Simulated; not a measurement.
# TiOs3: energies, forces and stress near the listed structure

How do energy, forces, pressure and gap of TiOs3 change under further strains and shifts, distortions that keep the symmetry, other functionals? Each case is one self-consistent run.

Computed with an electronic-structure code (DFT PBEsol, scalar-relativistic, plane waves, PAW, unless a step's input says otherwise).

3 further runs of the same task are left out: 2 for a known fault of the program, 1 that didn't finish.

## (1) The system as given

The structure is cubic, space group Pm-3m (No. 221). The conventional cell has a = 3.888 Å, b = 3.888 Å, c = 3.888 Å, α = 90.00°, β = 90.00°, γ = 90.00°. Around Ti (site symmetry m-3m) lie 12 Os at 2.75 Å. Around Os (site symmetry 4/mmm) lie 4 Ti at 2.75 Å and 8 Os at 2.75 Å.

As a file:

```
CELL_PARAMETERS angstrom
3.88773 0.00000 0.00000
0.00000 3.88773 0.00000
0.00000 0.00000 3.88773
ATOMIC_POSITIONS crystal
Ti 0.00000 0.00000 0.00000
Os 0.50000 0.50000 0.00000
Os 0.50000 0.00000 0.50000
Os 0.00000 0.50000 0.50000
```

The structure comes from the Materials Project (structure only).

## (2) A distortion that keeps the symmetry

What differs from the listed cell: strain xx, yy, zz, yz, xz, xy = +1.3, +1.3, +1.3, +0.0, +0.0, +0.0 %.

File input.yaml:

```yaml
crystal:
  lattice:
    - [3.9369527124, 0.0, 0.0]
    - [0.0, 3.9369527124, 0.0]
    - [0.0, 0.0, 3.9369527124]
  atoms:
    - { symbol: Ti, position: [0.0, 0.0, 0.0] }
    - { symbol: Os, position: [0.5, 0.5, 0.0] }
    - { symbol: Os, position: [0.5, 0.0, 0.5] }
    - { symbol: Os, position: [0.0, 0.5, 0.5] }
basis:
  ecutwfc: 420
kpoints:
  mp_grid: { grid: [12, 12, 12] }
hamiltonian:
  xc: pbesol
scf:
  occupations: { method: gaussian, width: 0.1 }
output:
  forces: true
  stress: true
  eigenvalues: true
  populations: true
```

Started as:

```bash
dft run input.yaml --threads 1 --pin off --max-ram 1331MiB --backend cpu --events-out ev --progress --plain --runs-dir out
```

Output (excerpt; [...] marks lines left out):

```text
Warning: RAYON_NUM_THREADS=1 ignored (pool sized by the plan → 1); use --threads N
[...]
Pseudopotentials: kind: paw
Pseudopotential: Ti, paw, valence charge 12, recommended cutoff 420 eV (normal), Ti.paw
Pseudopotential: Os, paw, valence charge 16, recommended cutoff 420 eV (normal), Os.paw
Functional definition: PBEsol
[...]
Crystal: 4 atoms, lattice volume = 61.021 Å³
Basis set: ecut = 420 eV, 1213 PW (Γ), exchange–correlation on 54×54×54 points (8 copies of the dense FFT grid, shifted against one another)
Bands: 36, of which v1, the nominal top of the filled ones, is band 30 counted from 1 (29 counted from 0)
Symmetry: 48 space group operations
Space group: Pm-3m (ITA 221), of the structure as read, at distance tolerance 3.9e-5 Å
k-points: 84 of 1728
[...]
SCF iter   1: F=—  HF=-36227.267866 eV  |F-HF|=—  |Δ(HF+E_count)|=         —  Δρ=6.87e-3  dr2=3.16e-2  ethr=1.77e-3  ⟨swp⟩=4.3  Hψ=9369  notcnv=0
[...]
SCF iter   6: F=-36227.266752 eV  HF=-36227.266752 eV  |F-HF|=1.52e-8  |Δ(HF+E_count)|=   6.45e-8  Δρ=5.07e-6  dr2=2.04e-8  ethr=1.67e-10  ⟨swp⟩=5.5  Hψ=9720  notcnv=0
[...]
SCF converged after 6 iterations
Free energy (F): -36227.266752 eV
[...]
E sigma→0 (E₀):  -36227.251568 eV
Entropy (-TS):   -0.030368 eV (-7.592 meV/atom)
Fermi energy:    20.848779 eV
[...]
--- Forces (eV/Å), atoms counted from 1 ---
  atom   1  Ti     0.00000000    -0.00000000    -0.00000000
  atom   2  Os     0.00000000    -0.00000000    -0.00000000
  atom   3  Os     0.00000000    -0.00000000     0.00000000
  atom   4  Os     0.00000000    -0.00000000     0.00000000
[...]
--- Stress (GPa, compression-positive) ---
      -20.293488       0.000000       0.000000
       -0.000000     -20.293488       0.000000
        0.000000       0.000000     -20.293488
  P = ⅓ Tr σ = -20.2935 GPa (-202.935 kbar)
--- Band table (eV; the first three rows and the last of 84) ---
[...]
--- Löwdin populations: 4 sites ---
  site symbol       q [e]
     0     Ti     11.7399
     1     Os     15.8702
     2     Os     15.8702
     3     Os     15.8702
  spilling = 0.010824 (of n_electrons = 60.000000)
```

It took 10 s on 1 thread of an x86-64 CPU, shared host; peak memory 0.48 GiB.

Per atom:

```
atom  Löwdin electrons
 Ti1             11.74
 Os2             15.87
 Os3             15.87
 Os4             15.87
```

The Löwdin counts miss 0.65 of the 60 electrons, which the atomic orbitals do not span, so they are no charges.

## (3) A distortion that keeps the symmetry

What differs from the listed cell: strain xx, yy, zz, yz, xz, xy = -3.0, -3.0, -3.0, +0.0, +0.0, +0.0 %.

Changes to input.yaml since step 2:

```diff
@@ -2,5 +2,5 @@
   lattice:
-    - [3.9369527124, 0.0, 0.0]
-    - [0.0, 3.9369527124, 0.0]
-    - [0.0, 0.0, 3.9369527124]
+    - [3.7708298386, 0.0, 0.0]
+    - [0.0, 3.7708298386, 0.0]
+    - [0.0, 0.0, 3.7708298386]
   atoms:
@@ -22,2 +22 @@
   eigenvalues: true
-  populations: true
```

Started as:

```bash
dft run input.yaml --threads 1 --pin off --max-ram 1331MiB --backend cpu --events-out ev --progress --plain --runs-dir out
```

Output (excerpt; [...] marks lines left out):

```text
Warning: RAYON_NUM_THREADS=1 ignored (pool sized by the plan → 1); use --threads N
[...]
Pseudopotentials: kind: paw
Pseudopotential: Ti, paw, valence charge 12, recommended cutoff 420 eV (normal), Ti.paw
Pseudopotential: Os, paw, valence charge 16, recommended cutoff 420 eV (normal), Os.paw
Functional definition: PBEsol
[...]
Crystal: 4 atoms, lattice volume = 53.618 Å³
Basis set: ecut = 420 eV, 1021 PW (Γ), exchange–correlation on 54×54×54 points (8 copies of the dense FFT grid, shifted against one another)
Bands: 36, of which v1, the nominal top of the filled ones, is band 30 counted from 1 (29 counted from 0)
Symmetry: 48 space group operations
Space group: Pm-3m (ITA 221), of the structure as read, at distance tolerance 3.8e-5 Å
k-points: 84 of 1728
[...]
SCF iter   1: F=—  HF=-36227.356072 eV  |F-HF|=—  |Δ(HF+E_count)|=         —  Δρ=8.74e-3  dr2=5.73e-2  ethr=1.77e-3  ⟨swp⟩=4.8  Hψ=9711  notcnv=0
[...]
SCF iter   6: F=-36227.350221 eV  HF=-36227.350221 eV  |F-HF|=4.05e-9  |Δ(HF+E_count)|=   4.55e-8  Δρ=4.17e-6  dr2=6.85e-9  ethr=1.67e-10  ⟨swp⟩=6.0  Hψ=10319  notcnv=0
[...]
SCF converged after 6 iterations
Free energy (F): -36227.350221 eV
[...]
E sigma→0 (E₀):  -36227.337193 eV
Entropy (-TS):   -0.026055 eV (-6.514 meV/atom)
Fermi energy:    24.337838 eV
[...]
--- Forces (eV/Å), atoms counted from 1 ---
  atom   1  Ti    -0.00000000    -0.00000000    -0.00000000
  atom   2  Os     0.00000000    -0.00000000     0.00000000
  atom   3  Os     0.00000000    -0.00000000    -0.00000000
  atom   4  Os     0.00000000     0.00000000     0.00000000
[...]
--- Stress (GPa, compression-positive) ---
       21.676857       0.000000      -0.000000
        0.000000      21.676857       0.000000
        0.000000       0.000000      21.676857
  P = ⅓ Tr σ = 21.6769 GPa (216.769 kbar)
--- Band table (eV; the first three rows and the last of 84) ---
[...]
```

Run time: 7.1 s. Hardware: 1 thread of an x86-64 CPU, shared host; peak memory 0.47 GiB.

## (4) A distortion of lower symmetry

The change: strain xx, yy, zz, yz, xz, xy = +4.5, +4.5, +4.5, -1.0, -1.0, +1.0 %.

Changes to input.yaml since step 3:

```diff
@@ -2,5 +2,5 @@
   lattice:
-    - [3.7708298386, 0.0, 0.0]
-    - [0.0, 3.7708298386, 0.0]
-    - [0.0, 0.0, 3.7708298386]
+    - [4.0644703876, 0.03887734, -0.03887734]
+    - [0.03887734, 4.0644703876, -0.03887734]
+    - [-0.03887734, -0.03887734, 4.0644703876]
   atoms:
@@ -13,3 +13,3 @@
 kpoints:
-  mp_grid: { grid: [12, 12, 12] }
+  mp_grid: { grid: [9, 9, 9] }
 hamiltonian:
@@ -22 +22,2 @@
   eigenvalues: true
+  populations: true
```

Started as:

```bash
dft run input.yaml --threads 1 --pin off --max-ram 1331MiB --backend cpu --events-out ev --progress --plain --runs-dir out
```

Output (excerpt; [...] marks lines left out):

```text
Warning: RAYON_NUM_THREADS=1 ignored (pool sized by the plan → 1); use --threads N
[...]
Pseudopotentials: kind: paw
Pseudopotential: Ti, paw, valence charge 12, recommended cutoff 420 eV (normal), Ti.paw
Pseudopotential: Os, paw, valence charge 16, recommended cutoff 420 eV (normal), Os.paw
Functional definition: PBEsol
[...]
Crystal: 4 atoms, lattice volume = 67.126 Å³
Basis set: ecut = 420 eV, 1333 PW (Γ), exchange–correlation on 60×60×60 points (8 copies of the dense FFT grid, shifted against one another)
Bands: 36, of which v1, the nominal top of the filled ones, is band 30 counted from 1 (29 counted from 0)
Symmetry: 12 space group operations
Space group: R-3m (ITA 166), of the structure as read, at distance tolerance 4.1e-5 Å
k-points: 85 of 729
[...]
SCF iter   1: F=—  HF=-36226.109165 eV  |F-HF|=—  |Δ(HF+E_count)|=         —  Δρ=6.59e-3  dr2=1.84e-2  ethr=1.77e-3  ⟨swp⟩=3.8  Hψ=9336  notcnv=0
[...]
SCF converged after 6 iterations
Free energy (F): -36226.108174 eV
[...]
E sigma→0 (E₀):  -36226.092608 eV
Entropy (-TS):   -0.031133 eV (-7.783 meV/atom)
Fermi energy:    18.559517 eV
[...]
--- Forces (eV/Å), atoms counted from 1 ---
  atom   1  Ti    -0.00000000     0.00000000     0.00000000
  atom   2  Os    -0.00000000     0.00000000     0.00000000
  atom   3  Os     0.00000000     0.00000000    -0.00000000
  atom   4  Os     0.00000000    -0.00000000    -0.00000000
[...]
--- Stress (GPa, compression-positive) ---
      -37.634773      -1.616298       1.616298
       -1.616298     -37.634773       1.616298
        1.616298       1.616298     -37.634773
  P = ⅓ Tr σ = -37.6348 GPa (-376.348 kbar)
--- Band table (eV; the first three rows and the last of 85) ---
[...]
--- Löwdin populations: 4 sites ---
  site symbol       q [e]
     0     Ti     11.6745
     1     Os     15.8804
     2     Os     15.8804
     3     Os     15.8804
  spilling = 0.011407 (of n_electrons = 60.000000)
```

Run time: 11 s. Hardware: 1 thread of an x86-64 CPU, shared host; peak memory 0.48 GiB.

Site by site:

```
atom  Löwdin electrons
 Ti1             11.67
 Os2             15.88
 Os3             15.88
 Os4             15.88
```

The Löwdin counts miss 0.68 of the 60 electrons, which the atomic orbitals do not span, so they are no charges.

## (5) The same system, input altered

Changes to input.yaml since step 4:

```diff
@@ -18,6 +18,7 @@
   occupations: { method: gaussian, width: 0.1 }
+  convergence: { dr2_threshold: 1.0e-14 }
+  max_iter: 60
 output:
   forces: true
+  eigenvalues: true
   stress: true
-  eigenvalues: true
-  populations: true
```

Started as:

```bash
dft run input.yaml --threads 1 --pin off --max-ram 1331MiB --backend cpu --events-out ev --progress --plain --runs-dir out
```

Output (excerpt; [...] marks lines left out):

```text
Warning: RAYON_NUM_THREADS=1 ignored (pool sized by the plan → 1); use --threads N
[...]
Pseudopotentials: kind: paw
Pseudopotential: Ti, paw, valence charge 12, recommended cutoff 420 eV (normal), Ti.paw
Pseudopotential: Os, paw, valence charge 16, recommended cutoff 420 eV (normal), Os.paw
Functional definition: PBEsol
[...]
Crystal: 4 atoms, lattice volume = 67.126 Å³
Basis set: ecut = 420 eV, 1333 PW (Γ), exchange–correlation on 60×60×60 points (8 copies of the dense FFT grid, shifted against one another)
Bands: 36, of which v1, the nominal top of the filled ones, is band 30 counted from 1 (29 counted from 0)
Symmetry: 12 space group operations
Space group: R-3m (ITA 166), of the structure as read, at distance tolerance 4.1e-5 Å
k-points: 85 of 729
[...]
SCF iter   1: F=—  HF=-36226.109165 eV  |F-HF|=—  |Δ(HF+E_count)|=         —  Δρ=6.59e-3  dr2=1.84e-2  ethr=1.77e-3  ⟨swp⟩=3.8  Hψ=9336  notcnv=0
[...]
SCF iter  11: F=-36226.108174 eV  HF=-36226.108174 eV  |F-HF|=7.28e-12  |Δ(HF+E_count)|=  7.28e-12  Δρ=1.66e-9  dr2=2.81e-15  ethr=1.00e-12  ⟨swp⟩=4.3  Hψ=7704  notcnv=0
[...]
SCF converged after 11 iterations
Free energy (F): -36226.108174 eV
[...]
E sigma→0 (E₀):  -36226.092608 eV
Entropy (-TS):   -0.031133 eV (-7.783 meV/atom)
Fermi energy:    18.559507 eV
[...]
--- Forces (eV/Å), atoms counted from 1 ---
  atom   1  Ti     0.00000000     0.00000000    -0.00000000
  atom   2  Os     0.00000000     0.00000000     0.00000000
  atom   3  Os     0.00000000     0.00000000    -0.00000000
  atom   4  Os     0.00000000    -0.00000000    -0.00000000
[...]
--- Stress (GPa, compression-positive) ---
      -37.634890      -1.616306       1.616306
       -1.616306     -37.634890       1.616306
        1.616306       1.616306     -37.634890
  P = ⅓ Tr σ = -37.6349 GPa (-376.349 kbar)
--- Band table (eV; the first three rows and the last of 85) ---
[...]
```

Wall time 12 s (1 thread of an x86-64 CPU, shared host); peak memory 0.49 GiB.

## (6) Can this result be trusted?

This run ends as converged. Convergence says nothing about whether the input makes sense.

Look at the input: scf.convergence.dr2_threshold is 1.0e-14. The risk: threshold needlessly tight. No harm here: the energy lies within 1 meV an atom of the sound run's.

The way back: delete scf.convergence.dr2_threshold (the default then holds).

```
    run     ending  energy change  pressure (GPa)  gap (eV)  force (eV/Å)  cycles  time
 step 4  converged              0           -37.6      0.00          0.00       6  11 s
altered  converged   0.0 meV/atom           -37.6      0.00          0.00      11  12 s
```

With the changed convergence setting the energy agrees within 0.5 meV/atom. Cost: 11 SCF cycles against 6.

(Part 1 of 2 ends here.)
